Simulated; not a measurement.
# Molecular dynamics of H₁₅S₈, charge -1

Input file:

```yaml
accuracy: low
crystal:
  lattice:
    - [0.0, 5.76912, 5.76912]
    - [5.76912, 0.0, 5.76912]
    - [5.76912, 5.76912, 0.0]
  atoms:
    - { symbol: H, position: [0.86029509, -0.12700439, -0.25123877] }
    - { symbol: H, position: [0.54236949, 0.65038376, 0.46156139] }
    - { symbol: S, position: [-0.00442735, -0.04236174, 0.07895285] }
    - { symbol: H, position: [-0.13320701, 0.48395008, 0.6909045] }
    - { symbol: H, position: [-0.87093458, 1.61183366, 0.88009155] }
    - { symbol: S, position: [0.0968995, -0.03998325, 0.47509197] }
    - { symbol: H, position: [-0.6898983, 0.99843154, 1.20427279] }
    - { symbol: H, position: [0.69986381, 0.8776381, 0.39840048] }
    - { symbol: S, position: [0.05599352, 0.44423932, -0.05107679] }
    - { symbol: H, position: [0.03345107, 1.01856147, 0.3415154] }
    - { symbol: H, position: [0.43437714, 0.49900164, 1.1494476] }
    - { symbol: S, position: [0.01311534, 0.46045259, 0.50866042] }
    - { symbol: H, position: [1.51147972, -0.27421644, -0.07190552] }
    - { symbol: H, position: [1.16091448, 0.41875521, -0.24695417] }
    - { symbol: S, position: [0.4745838, -0.05339559, 0.04056304] }
    - { symbol: H, position: [0.38729237, 0.68144226, 0.31943373] }
    - { symbol: H, position: [-0.04334742, 0.32217865, 1.49724655] }
    - { symbol: S, position: [0.49908853, 0.02368607, 0.48348098] }
    - { symbol: H, position: [0.83249804, 0.85454335, -0.14982913] }
    - { symbol: H, position: [0.57685473, 0.99094766, 0.60505293] }
    - { symbol: S, position: [0.4267132, 0.59235885, -0.02254074] }
    - { symbol: H, position: [1.04334853, 0.79655934, 1.07912895] }
    - { symbol: S, position: [0.47040651, 0.5386647, 0.47013761] }
total_charge: -1
basis:
  ecutwfc: 420.0
kpoints:
  mp_grid: { grid: [2, 2, 2] }
hamiltonian:
  xc: pbe
scf:
  occupations: { method: fermi_dirac, width: 0.05 }
  lower_state_search: "off"
md:
  timestep: 0.5
  n_steps: 380
  ensemble: nvt_langevin
  temperature: 800.0
  initial_velocities: maxwell_boltzmann
  seed: 562242
  friction: 0.005
```

Launched with:

```bash
$ dft run input.yaml --threads 1 --pin off --max-ram 3072MiB --backend cpu --events-out ev --progress --plain --runs-dir out
```

It goes on from the last frame of an earlier run, with new velocities.

Output, in part (step lines):

```
md step     0: t =     0.00 fs  T =   765.2 K  F+E_penalty+E_count = -7449.66047689 eV  E_kin = 2.274976 eV  (15 SCF iters)
md step     1: t =     0.50 fs  T =   813.2 K  F+E_penalty+E_count = -7449.80073868 eV  E_kin = 2.417591 eV  (13 SCF iters)
md step     2: t =     1.00 fs  T =   920.1 K  F+E_penalty+E_count = -7450.11396503 eV  E_kin = 2.735558 eV  (13 SCF iters)
md step     3: t =     1.50 fs  T =  1015.8 K  F+E_penalty+E_count = -7450.44765338 eV  E_kin = 3.020041 eV  (13 SCF iters)
md step     4: t =     2.00 fs  T =  1086.9 K  F+E_penalty+E_count = -7450.67012533 eV  E_kin = 3.231188 eV  (12 SCF iters)
md step     5: t =     2.50 fs  T =  1137.1 K  F+E_penalty+E_count = -7450.74203543 eV  E_kin = 3.380616 eV  (7 SCF iters)
md step     6: t =     3.00 fs  T =  1094.4 K  F+E_penalty+E_count = -7450.68454197 eV  E_kin = 3.253773 eV  (7 SCF iters)
md step     7: t =     3.50 fs  T =  1057.9 K  F+E_penalty+E_count = -7450.56062695 eV  E_kin = 3.145148 eV  (6 SCF iters)
[... lines left out ...]
md step   380: t =   190.00 fs  T =  1168.7 K  F+E_penalty+E_count = -7453.26593496 eV  E_kin = 3.474662 eV  (7 SCF iters)
```

The steps, from the saved trajectory:

```
time (fs)  T (K)  potential energy less start (eV)
      0.0    765                             0.000
      6.0    842                            -0.287
     12.0    997                            -1.102
     18.0   1100                            -1.354
     24.0   1034                            -1.407
     30.0   1092                            -1.677
     36.0   1014                            -1.476
     42.0   1245                            -1.936
     48.0   1056                            -1.212
     54.0   1121                            -1.393
     60.0    918                            -0.633
     66.0   1000                            -0.871
     72.0   1145                            -1.601
     78.0    997                            -1.315
     84.0   1059                            -1.317
     90.0   1121                            -1.599
     96.0   1110                            -1.569
    102.0   1209                            -1.854
    108.0   1298                            -2.385
    114.0   1428                            -2.805
    120.0   1312                            -2.590
    126.0   1358                            -2.913
    132.0   1021                            -2.039
    138.0   1362                            -3.203
    144.0   1270                            -3.327
    150.0   1378                            -3.587
    156.0   1215                            -3.331
    162.0   1001                            -2.857
    168.0    985                            -2.809
    174.0    916                            -2.737
    180.0   1224                            -3.775
    186.0   1328                            -4.159
```

The run went to its last step. The mean temperature of the second half is 52 % above the set value. A run of 0.19 ps of so small a system gives no equilibrium averages. Limits of this set-up: coarse k mesh, low accuracy level, charged cell in a uniform background, uncorrected.

Mean squared displacements from the first frame to the last, about the centre of mass: H 4.96 Å², S 0.91 Å².

Last frame:

```xyz
23
Lattice="0.0000 5.7691 5.7691 5.7691 0.0000 5.7691 5.7691 5.7691 0.0000" Properties=species:S:1:pos:R:3
H -3.077 3.714 3.943
H 5.490 6.292 5.022
S 0.268 -0.378 -0.495
H 7.040 3.891 2.868
H 13.669 2.044 4.545
S 1.652 3.035 0.682
H 10.704 3.389 1.806
H 9.406 6.973 7.230
S 2.127 0.063 3.512
H 7.890 1.619 6.720
H 9.953 8.286 4.678
S 6.008 3.105 2.511
H -0.176 6.305 4.385
H 1.806 6.186 7.991
S 0.436 3.144 2.363
H 5.598 8.043 5.554
H 12.405 7.721 2.692
S 3.702 6.004 2.603
H 2.802 2.971 10.162
H 8.497 6.615 8.926
S 3.063 2.886 5.486
H 13.254 11.086 10.659
S 4.724 7.011 5.850
```

The run took 13 min on 1 thread of AMD EPYC 9R45 96-Core Processor (Zen 5) (shared host), peak memory 0.76 GiB.
